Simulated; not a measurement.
# InSe: the structure under pressure, part 4 of 4

The task, for InSe: follow the structure under pressure.

DFT PBE+D3(BJ), scalar-relativistic, plane waves, PAW. The steps go on from the part before.

### Step 5. Cell and atoms relaxed at 10 GPa

The COD entry's cell or inner coordinates are ideal or old and differ from later refinements, so a difference from it is no clean test against experiment.

It takes the final geometry of step 4.

input.yaml

```yaml
crystal:
  lattice:
    - [1.9369502175, 1.1182987295, 7.8425137814]
    - [-1.9369502175, 1.1182987295, 7.8425137814]
    - [0.0, -2.236597459, 7.8425137814]
  atoms:
    - { symbol: In, position: [-0.0017141523, -0.0017141523, -0.0017141523] }
    - { symbol: In, position: [0.1132443984, 0.1132443984, 0.1132443984] }
    - { symbol: Se, position: [0.6083532559, 0.6083532559, 0.6083532559] }
    - { symbol: Se, position: [0.8361164981, 0.8361164981, 0.8361164981] }
scf:
  occupations: { method: gaussian, width: 0.02 }
output:
  forces: true
  stress: true
  eigenvalues: true
  write_density: true
  write_potential: true
  elf: true
  volumetric_format: npy
hamiltonian:
  xc: pbe
  dispersion: d3bj
basis:
  ecutwfc: 450
kpoints:
  mp_grid: { grid: [9, 9, 9] }
relax:
  f_tol: 0.004
  max_steps: 60
  cell: { stress_tol: 0.02, p_target: 10 }
```

Command:

```console
$ dft run input.yaml --threads 4 --pin off --max-ram 10240MiB --backend cpu --events-out ev --progress --plain --runs-dir out
```

What it wrote:

```text
Warning: RAYON_NUM_THREADS=4 ignored (pool sized by the plan → 4); use --threads N
basis.fft_grid_basis auto: the FFT boxes are laid along the combinations [[1, -1, 0], [0, 1, 0], [0, -1, 1]] of the cell's own vectors, 3.874, 8.155 and 3.874 Å long. The dense box has 27×60×27 points. Along the cell's own vectors, as sized, it would have 60×60×60, 4.94 times as many. Of the 6 symmetry operations that the crystal satisfies within crystal.symmetry.tolerance (time reversal apart; of a slab, those that keep its plane) the dense box along the cell's own vectors carries 6, and the one as laid loses 4 of those. basis.fft_grid_basis: typed keeps the cell's own vectors: state it where this run's energies or levels are differenced outside the engine with another run's, or held beside a run that keeps those vectors. Those combinations have planes normal to reciprocal vector 3, as the cell's own vectors have. Each planar average written beside output.write_density, output.write_potential has a row for each plane of the box: 27. The volumetric files lie along those combinations, not along the cell's own vectors: a cube or XSF file states them, and fields.json those of NumPy files.
Engine: dft, x86_64-unknown-linux-gnu
Pseudopotentials: kind: paw
Pseudopotential: In, paw, valence charge 13, recommended cutoff 420 eV (normal), In.paw
Pseudopotential: Se, paw, valence charge 16, recommended cutoff 420 eV (normal), Se.paw
Functional definition: PBE
  parameter kappa = 0.804
  parameter beta = 0.06672455060314922
  exchange = pbe_x(kappa = kappa, mu = beta*pi^2/3)
  correlation = pbe_c(beta = beta)
Crystal: 4 atoms, lattice volume = 101.925 Å³
Basis set: ecut = 450 eV, 2229 PW (Γ), FFT grids on a1−a2, a2, −a2+a3, exchange–correlation on 54×120×54 points (8 copies of the dense FFT grid, shifted against one another)
Bands: 35, of which v1, the nominal top of the filled ones, is band 29 counted from 1 (28 counted from 0)
Symmetry: 6 space group operations
Space group: R3m (ITA 160), of the structure as read, at distance tolerance 4.7e-5 Å
k-points: 85 of 729 (time reversal used)
Non-local potential: In, projectors of the file, l = 0: 2, l = 1: 2, l = 2: 2, l = 3: 2
Non-local potential: Se, projectors of the file, l = 0: 2, l = 1: 2, l = 2: 3, l = 3: 1
PAW form: soft (Blöchl's): semilocal exchange-correlation on the pseudo side does not see the compensation charge
PAW one-centre angular grid: In, 590 points (default); XC on 64 Gauss nodes
PAW one-centre angular grid: Se, 590 points (default); XC on 64 Gauss nodes
Initial density: superposition of atomic densities (neutral atoms: chi_scale 0, normalization atom), corrected by the library's trained network
Initial wavefunctions: pseudopotential atomic-orbital guess
Functional: x = pbe(κ = 0.804, μ = 0.2195149727645171), c = pbe(β = 0.06672455060314922)
SCF iter   1: F=—  HF=-22136.848863 eV  |F-HF|=—  |Δ(HF+E_count)|=         —  Δρ=1.82e-3  dr2=1.01e-2  ethr=1.77e-3  ⟨swp⟩=7.2  Hψ=12799  notcnv=0
preconditioner: auto → Resta (q_TF=auto, 2.484 Å⁻¹)  ε∞=3.5  [insulator: Δε(μ)=0.782 eV  Ē_g=14.272 eV  σ=0.020 eV  W_gap=1.00  n_scr=30 (ndim 8)  ℏωp=22.7 eV  f_vac=0.035  D(μ)=0.00/eV (n_scr^D=0)  ε∞_Penn≈3.5]
SCF iter   2: F=—  HF=-22136.845266 eV  |F-HF|=—  |Δ(HF+E_count)|=   3.60e-3  Δρ=8.40e-4  dr2=6.30e-4  ethr=1.74e-5  ⟨swp⟩=2.2  Hψ=5440  notcnv=0  defer=99
SCF iter   3: F=—  HF=-22136.845317 eV  |F-HF|=—  |Δ(HF+E_count)|=   5.10e-5  Δρ=4.02e-4  dr2=1.54e-4  ethr=1.09e-6  ⟨swp⟩=2.2  Hψ=4125  notcnv=0  defer=99
SCF iter   4: F=—  HF=-22136.845389 eV  |F-HF|=—  |Δ(HF+E_count)|=   7.18e-5  Δρ=8.50e-5  dr2=8.56e-6  ethr=2.65e-7  ⟨swp⟩=2.7  Hψ=4221  notcnv=0  defer=99
SCF iter   5: F=—  HF=-22136.845394 eV  |F-HF|=—  |Δ(HF+E_count)|=   4.94e-6  Δρ=2.10e-5  dr2=5.66e-7  ethr=1.48e-8  ⟨swp⟩=2.0  Hψ=5172  notcnv=0  defer=99
SCF iter   6: F=—  HF=-22136.845394 eV  |F-HF|=—  |Δ(HF+E_count)|=   6.75e-8  Δρ=8.96e-6  dr2=1.30e-7  ethr=1.72e-10  ⟨swp⟩=13.2  Hψ=27516  notcnv=0
SCF iter   7: F=-22136.845394 eV  HF=-22136.845394 eV  |F-HF|=1.22e-8  |Δ(HF+E_count)|=   9.51e-8  Δρ=3.12e-6  dr2=1.40e-8  ethr=1.72e-10  ⟨swp⟩=8.1  Hψ=20336  notcnv=0
SCF 1 converged in 7 iterations: F = -22136.845394 eV  dr2 = 1.40e-8
relax step   1: F+E_penalty+E_count = -22136.84539398 eV  Δ(F+E_penalty+E_count) = +0.000e0 eV  max|allowed force component| = 8.389e-4 eV/Å  Δτ_max = 0.0000 Å  P = +5.995 GPa  Ω = 101.925 Å³  (7 SCF iters, dr2 threshold 1.00e-7 eV, accepted)
Crystal: 4 atoms, lattice volume = 88.899 Å³
Basis set: ecut = 450 eV, 1939 PW (Γ), FFT grids on a1−a2, a2, −a2+a3, exchange–correlation on 54×120×54 points (8 copies of the dense FFT grid, shifted against one another)
Initial density: handed on by an earlier stage of this run
Initial wavefunctions: those handed on with the density
iter 1 solved again at ethr=1.37e-3 eV; its pass at ethr=3.10e-3 eV (dr2=7.93e-1 eV) is discarded
SCF iter   1: F=—  HF=-22136.046727 eV  |F-HF|=—  |Δ(HF+E_count)|=         —  Δρ=1.50e-2  dr2=7.92e-1  ethr=1.37e-3  ⟨swp⟩=1.0  Hψ=15290  notcnv=0
preconditioner: auto → Resta (q_TF=auto, 2.541 Å⁻¹)  ε∞=3.7  [insulator: Δε(μ)=0.212 eV  Ē_g=14.723 eV  σ=0.020 eV  W_gap=1.00  n_scr=30 (ndim 8)  ℏωp=24.3 eV  f_vac=0.007  D(μ)=0.00/eV (n_scr^D=0)  ε∞_Penn≈3.7]
SCF iter   2: F=—  HF=-22135.896691 eV  |F-HF|=—  |Δ(HF+E_count)|=   1.50e-1  Δρ=6.16e-3  dr2=2.29e-2  ethr=1.37e-3  ⟨swp⟩=3.0  Hψ=4047  notcnv=0
SCF iter   3: F=—  HF=-22135.892268 eV  |F-HF|=—  |Δ(HF+E_count)|=   4.42e-3  Δρ=2.90e-3  dr2=4.88e-3  ethr=3.95e-5  ⟨swp⟩=2.4  Hψ=6348  notcnv=0  defer=62
SCF iter   4: F=—  HF=-22135.893018 eV  |F-HF|=—  |Δ(HF+E_count)|=   7.50e-4  Δρ=7.63e-4  dr2=4.96e-4  ethr=8.41e-6  ⟨swp⟩=2.0  Hψ=5826  notcnv=0  defer=62
SCF iter   5: F=—  HF=-22135.893218 eV  |F-HF|=—  |Δ(HF+E_count)|=   2.01e-4  Δρ=2.47e-4  dr2=6.02e-5  ethr=8.55e-7  ⟨swp⟩=2.0  Hψ=5482  notcnv=0  defer=62
SCF iter   6: F=—  HF=-22135.893253 eV  |F-HF|=—  |Δ(HF+E_count)|=   3.47e-5  Δρ=6.43e-5  dr2=4.58e-6  ethr=1.04e-7  ⟨swp⟩=2.0  Hψ=5378  notcnv=0  defer=62
SCF iter   7: F=-22135.893260 eV  HF=-22135.893260 eV  |F-HF|=2.73e-7  |Δ(HF+E_count)|=   6.93e-6  Δρ=1.74e-5  dr2=3.23e-7  ethr=6.90e-10  ⟨swp⟩=10.3  Hψ=21257  notcnv=0
SCF 2 converged in 7 iterations: F = -22135.893260 eV  dr2 = 3.23e-7
relax step   2: F+E_penalty+E_count = -22135.89326044 eV  Δ(F+E_penalty+E_count) = +9.521e-1 eV  max|allowed force component| = 8.044e-1 eV/Å  Δτ_max = 0.1690 Å  P = +16.377 GPa  Ω = 88.899 Å³  energy of the carried Pulay correction = +2.512e-3 eV  (7 SCF iters, dr2 threshold 4.00e-7 eV, rejected (line search))
Crystal: 4 atoms, lattice volume = 96.328 Å³
Basis set: ecut = 450 eV, 2109 PW (Γ), FFT grids on a1−a2, a2, −a2+a3, exchange–correlation on 54×120×54 points (8 copies of the dense FFT grid, shifted against one another)
iter 1 solved again at ethr=6.22e-4 eV; its pass at ethr=3.10e-3 eV (dr2=3.61e-1 eV) is discarded
SCF iter   1: F=—  HF=-22136.583697 eV  |F-HF|=—  |Δ(HF+E_count)|=         —  Δρ=1.44e-2  dr2=3.56e-1  ethr=6.22e-4  ⟨swp⟩=1.2  Hψ=15635  notcnv=0
preconditioner: auto → Resta (q_TF=auto, 2.507 Å⁻¹)  ε∞=3.6  [insulator: Δε(μ)=0.979 eV  Ē_g=14.423 eV  σ=0.020 eV  W_gap=1.00  n_scr=30 (ndim 8)  ℏωp=23.3 eV  f_vac=0.025  D(μ)=0.00/eV (n_scr^D=0)  ε∞_Penn≈3.6]
SCF iter   2: F=—  HF=-22136.503568 eV  |F-HF|=—  |Δ(HF+E_count)|=   8.01e-2  Δρ=6.24e-3  dr2=2.64e-2  ethr=6.14e-4  ⟨swp⟩=2.9  Hψ=4049  notcnv=0
SCF iter   3: F=—  HF=-22136.500560 eV  |F-HF|=—  |Δ(HF+E_count)|=   3.01e-3  Δρ=2.05e-3  dr2=3.15e-3  ethr=4.56e-5  ⟨swp⟩=2.2  Hψ=5643  notcnv=0  defer=6
SCF iter   4: F=—  HF=-22136.502190 eV  |F-HF|=—  |Δ(HF+E_count)|=   1.63e-3  Δρ=6.90e-4  dr2=4.76e-4  ethr=5.43e-6  ⟨swp⟩=2.0  Hψ=5940  notcnv=0  defer=6
SCF iter   5: F=—  HF=-22136.502566 eV  |F-HF|=—  |Δ(HF+E_count)|=   3.75e-4  Δρ=1.89e-4  dr2=4.82e-5  ethr=8.21e-7  ⟨swp⟩=2.0  Hψ=5744  notcnv=0  defer=6
SCF iter   6: F=—  HF=-22136.502607 eV  |F-HF|=—  |Δ(HF+E_count)|=   4.07e-5  Δρ=6.74e-5  dr2=7.26e-6  ethr=8.31e-8  ⟨swp⟩=2.0  Hψ=5434  notcnv=0  defer=6
SCF iter   7: F=—  HF=-22136.502618 eV  |F-HF|=—  |Δ(HF+E_count)|=   1.10e-5  Δρ=2.38e-5  dr2=6.24e-7  ethr=1.25e-8  ⟨swp⟩=2.9  Hψ=5293  notcnv=0  defer=6
SCF iter   8: F=—  HF=-22136.502620 eV  |F-HF|=—  |Δ(HF+E_count)|=   2.31e-6  Δρ=5.60e-6  dr2=3.58e-8  ethr=1.08e-9  ⟨swp⟩=2.0  Hψ=4584  notcnv=0  defer=6
SCF iter   9: F=—  HF=-22136.502620 eV  |F-HF|=—  |Δ(HF+E_count)|=   6.22e-8  Δρ=1.97e-6  dr2=3.80e-9  ethr=6.18e-11  ⟨swp⟩=2.0  Hψ=5264  notcnv=0  defer=6
SCF iter  10: F=—  HF=-22136.502620 eV  |F-HF|=—  |Δ(HF+E_count)|=   1.66e-9  Δρ=5.79e-7  dr2=3.66e-10  ethr=6.55e-12  ⟨swp⟩=2.0  Hψ=5434  notcnv=0  defer=6
SCF iter  11: F=—  HF=-22136.502620 eV  |F-HF|=—  |Δ(HF+E_count)|=  8.73e-11  Δρ=2.29e-7  dr2=5.48e-11  ethr=1.00e-12  ⟨swp⟩=2.0  Hψ=5434  notcnv=0  defer=6
SCF iter  12: F=—  HF=-22136.502620 eV  |F-HF|=—  |Δ(HF+E_count)|=  1.46e-11  Δρ=8.30e-8  dr2=7.27e-12  ethr=1.00e-12  ⟨swp⟩=1.0  Hψ=2969  notcnv=0  defer=6
SCF iter  13: F=-22136.502620 eV  HF=-22136.502620 eV  |F-HF|=7.28e-12  |Δ(HF+E_count)|=  7.28e-12  Δρ=2.24e-8  dr2=5.15e-13  ethr=1.00e-12  ⟨swp⟩=5.2  Hψ=11433  notcnv=0
the search or the solves at the SCF's close seem to have found levels that the self-consistency loop had missed (the run counts 2). By its estimate they hold under 1e-12 electrons; where the run keeps them, the occupations were computed again with them
SCF 3 converged in 13 iterations: F = -22136.502620 eV  dr2 = 5.15e-13
relax step   3: F+E_penalty+E_count = -22136.50261997 eV  Δ(F+E_penalty+E_count) = +3.428e-1 eV  max|allowed force component| = 1.217e0 eV/Å  Δτ_max = 0.0550 Å  P = +10.489 GPa  Ω = 96.328 Å³  energy of the carried Pulay correction = +1.038e-3 eV  (13 SCF iters, accepted)
[... 11 lines left out ...]
relax step   4: F+E_penalty+E_count = -22136.60895513 eV  Δ(F+E_penalty+E_count) = -1.063e-1 eV  max|allowed force component| = 1.183e-1 eV/Å  Δτ_max = 0.0486 Å  P = +9.377 GPa  Ω = 96.946 Å³  energy of the carried Pulay correction = +9.187e-4 eV  (6 SCF iters, dr2 threshold 4.00e-7 eV, accepted)
[... 10 lines left out ...]
relax step   5: F+E_penalty+E_count = -22136.56587429 eV  Δ(F+E_penalty+E_count) = +4.308e-2 eV  max|allowed force component| = 1.816e-2 eV/Å  Δτ_max = 0.0080 Å  P = +9.939 GPa  Ω = 96.219 Å³  energy of the carried Pulay correction = +1.056e-3 eV  (5 SCF iters, dr2 threshold 4.00e-7 eV, accepted)
[... 9 lines left out ...]
relax step   6: F+E_penalty+E_count = -22136.56222244 eV  Δ(F+E_penalty+E_count) = +3.652e-3 eV  max|allowed force component| = 2.883e-3 eV/Å  Δτ_max = 0.0002 Å  P = +9.998 GPa  Ω = 96.160 Å³  energy of the carried Pulay correction = +1.067e-3 eV  (4 SCF iters, dr2 threshold 2.06e-8 eV, accepted)
Initial wavefunctions: pseudopotential atomic-orbital guess (no wavefunctions were taken with the density)
iter 1 solved again at ethr=1.27e-7 eV; its pass at ethr=3.10e-3 eV (dr2=7.34e-5 eV) is discarded
SCF iter   1: F=—  HF=-22136.561269 eV  |F-HF|=—  |Δ(HF+E_count)|=         —  Δρ=6.84e-5  dr2=7.23e-7  ethr=1.27e-7  ⟨swp⟩=3.1  Hψ=19860  notcnv=0
preconditioner: auto → Resta (q_TF=auto, 2.508 Å⁻¹)  ε∞=3.6  [insulator: Δε(μ)=0.786 eV  Ē_g=14.444 eV  σ=0.020 eV  W_gap=1.00  n_scr=30 (ndim 8)  ℏωp=23.3 eV  f_vac=0.021  D(μ)=0.00/eV (n_scr^D=0)  ε∞_Penn≈3.6]
SCF iter   2: F=—  HF=-22136.561275 eV  |F-HF|=—  |Δ(HF+E_count)|=   6.06e-6  Δρ=3.42e-5  dr2=1.91e-7  ethr=1.25e-9  ⟨swp⟩=2.0  Hψ=5363  notcnv=0
SCF iter   3: F=—  HF=-22136.561275 eV  |F-HF|=—  |Δ(HF+E_count)|=   2.74e-7  Δρ=8.25e-6  dr2=1.68e-8  ethr=3.29e-10  ⟨swp⟩=2.0  Hψ=4572  notcnv=0
SCF iter   4: F=—  HF=-22136.561275 eV  |F-HF|=—  |Δ(HF+E_count)|=   1.65e-8  Δρ=7.71e-7  dr2=1.52e-9  ethr=2.90e-11  ⟨swp⟩=2.0  Hψ=5440  notcnv=0
SCF iter   5: F=—  HF=-22136.561275 eV  |F-HF|=—  |Δ(HF+E_count)|=  2.22e-10  Δρ=3.82e-7  dr2=1.85e-10  ethr=2.62e-12  ⟨swp⟩=2.0  Hψ=5440  notcnv=0
SCF iter   6: F=—  HF=-22136.561275 eV  |F-HF|=—  |Δ(HF+E_count)|=  2.36e-10  Δρ=1.39e-7  dr2=5.08e-11  ethr=1.00e-12  ⟨swp⟩=2.0  Hψ=3292  notcnv=0
SCF iter   7: F=-22136.561275 eV  HF=-22136.561275 eV  |F-HF|=0.00e0  |Δ(HF+E_count)|=  4.73e-11  Δρ=3.13e-8  dr2=1.21e-12  ethr=1.00e-12  ⟨swp⟩=4.9  Hψ=12520  notcnv=0
SCF 7 converged in 7 iterations: F = -22136.561275 eV  dr2 = 1.21e-12
relax step   7: F+E_penalty+E_count = -22136.56127546 eV  Δ(F+E_penalty+E_count) = +9.470e-4 eV  max|allowed force component| = 2.724e-3 eV/Å  Δτ_max = 0.0000 Å  P = +9.991 GPa  Ω = 96.160 Å³  stress off target by 1.31e-2 GPa  SCF on the basis re-selected at this cell (its energy is not comparable with the rows above)  (7 SCF iters)
basis re-selected at this cell: Δ(F+E_penalty+E_count) = +9.470e-4 eV, ΔP = -0.007 GPa vs the last step (what re-selecting the basis moved, of the pressure what is left beyond the Pulay correction that the steps carried, after the strain that the cell walked since its last selection, with what the two solves' SCF thresholds leave and, on support functions, any second-order correction that the steps lacked; it is no measure of the basis error at this ecutwfc). This SCF's stress stands 1.31e-2 GPa from its target on what of the cell is left free (relax.cell.stress_tol is 2.00e-2 GPa) and its largest allowed force component is 2.72e-3 eV/Å (relax.f_tol is 4.00e-3 eV/Å): within both
SCF converged after 7 iterations
Free energy (F): -22136.561275 eV
Harris-Foulkes:  -22136.561275 eV  (|F-HF|=0.00e0)
Internal energy: -22136.561275 eV  (E = F + TS)
E sigma→0 (E₀):  -22136.561275 eV
Fermi energy:    10.484057 eV
--- Per-component energies (eV) ---
  E_band       = -768.556640
  E_kinetic    = 731.031824
  E_local      = -7245.277107  (includes V_loc(G=0)·N_el)
  E_nonlocal   = -457.346347
  E_hartree    = 3385.550644
  E_xc         = -642.799211
  E_vxc        = -400.036890  (∫ρ·V_xc dr)
  E_paw        = -12132.053355  (= ΣΔE_a)
  E_vpaw       = -168.028468  (= ΣTr[D̂ρ^β])
  E_aug_tail   = -0.000917  (compensation charges beyond the density's cutoff)
  E_ewald      = -5774.181512
  E_disp       = -1.485295  (pairwise vdW)
  E_smearing   = -0.000000  (= −TS)
  E_closure    = -0.000000  (closes the sum)
  Σ components = -22136.561275   (vs F -22136.561275, Δ=0.00e0)
--- Forces (eV/Å), atoms counted from 1 ---
  atom   1  In    -0.00000000     0.00000000    -0.00088428
  atom   2  In    -0.00000000     0.00000000     0.00238011
  atom   3  Se     0.00000000     0.00000000     0.00122846
  atom   4  Se     0.00000000    -0.00000000    -0.00272430
  max |Σ_I F_I| component: 2.14e-8 eV/Å
--- Stress (GPa, compression-positive) ---
        9.986949      -0.000000      -0.000000
       -0.000000       9.986949       0.000000
       -0.000000       0.000000       9.999194
  P = ⅓ Tr σ = 9.9910 GPa (99.910 kbar)
--- Band table (eV; the first three rows and the last of 85) ---
  k-point 0: bands = ["-37.6125", "-37.6125", "-37.6091", "-37.6091", "-37.6069", "-37.6066", "-37.6066", "-37.6058", "-37.6020", "-37.6020", "-5.1130", "-4.8453", "-4.8453", "-4.7173", "-4.7173", "-4.7128", "-4.7128", "-4.5760", "-4.4739", "-4.4739", "-4.4724", "-3.4135", "2.5729", "6.6236", "7.7424", "8.5856", "8.5856", "9.1355", "9.1355", "12.7705", "13.0573", "14.5767", "14.8523", "14.8523", "15.9074"]
  k-point 1: bands = ["-37.6124", "-37.6124", "-37.6092", "-37.6091", "-37.6068", "-37.6065", "-37.6065", "-37.6058", "-37.6020", "-37.6020", "-5.1123", "-4.9913", "-4.8440", "-4.7898", "-4.7230", "-4.7053", "-4.6996", "-4.5283", "-4.4757", "-4.4030", "-4.3018", "-3.2604", "2.7235", "6.1855", "7.5709", "8.3129", "8.3668", "8.8068", "9.0117", "12.9528", "13.4625", "14.1256", "14.7747", "14.9213", "15.5603"]
  k-point 2: bands = ["-37.6124", "-37.6123", "-37.6093", "-37.6091", "-37.6067", "-37.6065", "-37.6064", "-37.6058", "-37.6020", "-37.6018", "-5.1777", "-5.0710", "-4.9339", "-4.8443", "-4.7386", "-4.6722", "-4.6652", "-4.5537", "-4.4798", "-4.3389", "-3.8133", "-2.8848", "3.1241", "5.2420", "6.4179", "7.9233", "8.0002", "8.6694", "8.8785", "12.3618", "12.6276", "14.1442", "14.7656", "15.0702", "16.4928"]
  k-point 84: bands = ["-37.6124", "-37.6124", "-37.6092", "-37.6091", "-37.6068", "-37.6065", "-37.6065", "-37.6058", "-37.6020", "-37.6020", "-5.1119", "-4.9157", "-4.8877", "-4.8452", "-4.7223", "-4.7057", "-4.6986", "-4.5753", "-4.4750", "-4.4047", "-4.0860", "-3.4721", "3.5153", "4.7439", "7.7360", "8.1967", "8.2963", "9.1108", "10.0912", "11.8126", "13.3376", "14.1483", "14.6847", "15.4959", "16.3917"]
--- Relaxed structure (6 steps of the walk, 5 accepted, 1 SCFs on fresh bases) ---
  F+E_penalty+E_count = -22136.56127546 eV   max|allowed force component| = 2.724e-3 eV/Å   (the final SCF, on the basis selected at the relaxed cell)
  cell:  # Å, volume = 96.1603 Å³
    - [1.894469130153028, 1.0937722622652877, 7.734458559553302]
    - [-1.894469130153028, 1.0937722622652877, 7.734458559553302]
    - [-3.590258634760438e-17, -2.1875445245305754, 7.734458559553302]
  atoms:
    - { symbol: In, position: [-0.0015731227352435864, -0.0015731227352435869, -0.0015731227352435866] }
    - { symbol: In, position: [0.11317085764268767, 0.11317085764268767, 0.11317085764268767] }
    - { symbol: Se, position: [0.6064707319912693, 0.6064707319912693, 0.6064707319912693] }
    - { symbol: Se, position: [0.837931533201287, 0.837931533201287, 0.837931533201287] }
```

It took 46 s on 4 threads of Intel Xeon Platinum 8488C (Sapphire Rapids), shared host; peak memory 0.64 GiB.

Step by step:

| step | E - E(step 1) (eV/cell) | largest force component (eV/Å) | pressure (GPa) | volume (Å³) |
| --- | --- | --- | --- | --- |
| 1 | 0.0000 | 0.0008 | 6.00 | 101.93 |
| 2 | 0.9521 | 0.8044 | 16.38 | 88.90 |
| 3 | 0.3428 | 1.2170 | 10.49 | 96.33 |
| 4 | 0.2364 | 0.1183 | 9.38 | 96.95 |
| 5 | 0.2795 | 0.0182 | 9.94 | 96.22 |
| 6 | 0.2832 | 0.0029 | 10.00 | 96.16 |
| 7 | 0.2841 | 0.0027 | 9.99 | 96.16 |

Step 1 is the start. Step 7 repeats the geometry before it on a plane-wave basis chosen anew for that cell, so its energy need not be comparable with the rows above. Step 2 was tried and not accepted.

Lengths and angles in the start's conventional setting:

«Before» is this run's own start.

|  | before | after | change |
| --- | --- | --- | --- |
| a (Å) | 3.874 | 3.789 | -2.2 % |
| b (Å) | 3.874 | 3.789 | -2.2 % |
| c (Å) | 23.528 | 23.203 | -1.4 % |
| volume (Å³/atom) | 25.48 | 24.04 | -5.7 % |
| shortest distance (Å) | 2.598 | 2.570 | -1.1 % |
| space group (0.01 Å) | R3m | R3m | same |

Forces and stress were held to the start's 6 operations: a distortion of lower symmetry was not tested.

Axes a, b and c in the maps are those of this run's conventional cell (a, b, c = 3.789, 3.789, 23.203 Å).

Density in a lattice plane of the grid's cell (edges 3.79 and 23.20 Å, at 0.000 of the third edge), which holds In and Se.

Ten even steps from ' ' (0.02 e/Å³) to '@' (35.48 e/Å³):
```
            
            
**          
            
            
            
            
@@          
            
            
            
            
            
            
            
            
            
::          
            
--          
```
Columns run along the first of these edges and rows up along the second, over one cell in 6 and 20 even steps from the bottom left corner. Atoms in the plane (fractional): In at (0.00, 1.00), In at (0.00, 0.11), Se at (0.00, 0.61), Se at (0.00, 0.84).

ELF in the same plane.

Ten even steps from '0' (0.00) to '9' (0.77):
```
227972
422522
497079
894249
113331
013431
883238
297179
841314
018981
012221
014541
012221
026762
015851
014641
326862
022122
564046
022322
```
Columns run along the first of these edges and rows up along the second, over one cell in 6 and 20 even steps from the bottom left corner. Atoms in the plane (fractional): In at (0.00, 1.00), In at (0.00, 0.11), Se at (0.00, 0.61), Se at (0.00, 0.84).

Both are smooth fields of the valence electrons: close to the nuclei they are not physical.

Maxima of ELF outside the ion cores: 0.86 beside Se, off the lines to its neighbours, 0.8 Å from Se; 0.85 in the shell around Se, 0.8 Å from Se; 0.81 on the Se–In line, 0.8 Å from Se.

### Step 6. Summary of results

The summary covers parts 1 to 4.

| step | volume (Å³/atom) | pressure (GPa) | energy above the lowest (meV/atom) | gap on the mesh (eV) | time |
| --- | --- | --- | --- | --- | --- |
| 2 | 29.30 | 0.0 | 0.0 | 0.53 | 47 s |
| 3 | 26.95 | 3.0 | 19.5 | 0.64 | 50 s |
| 4 | 25.48 | 6.0 | 60.0 | 0.79 | 48 s |
| 5 | 24.04 | 10.0 | 131.0 | 0.79 | 46 s |

```
                           quantity                                                                        value
relaxed cell, step 2 (conventional)  a = 4.037 Å, b = 4.037 Å, c = 24.906 Å, α = 90.00°, β = 90.00°, γ = 120.00°
```

From 0 to 10 GPa the volume falls by 17.9 %, and the gap on the mesh goes from 0.53 eV to 0.79 eV. The space group stays R3m, which the runs' symmetry holds. Measured lattice constant a of InSe: 4.002 Å (“High Broad‐Band Photoresponsivity of Mechanically Formed InSe–Graphene van der Waals Heterostructures”, 2015, pmc:4768130). This calculation gives 4.037 Å (+0.9 %). Against the measured lattice constant c of InSe, 24.961 Å (“High Broad‐Band Photoresponsivity of Mechanically Formed InSe–Graphene van der Waals Heterostructures”, 2015, pmc:4768130), the calculated 24.906 Å is off by -0.2 %. That is the cell relaxed with PBE+D3(BJ), without thermal expansion or zero-point motion.

These are semilocal Kohn-Sham gaps, which aren't the measured quantity. Such gaps usually fall short of the measured ones.
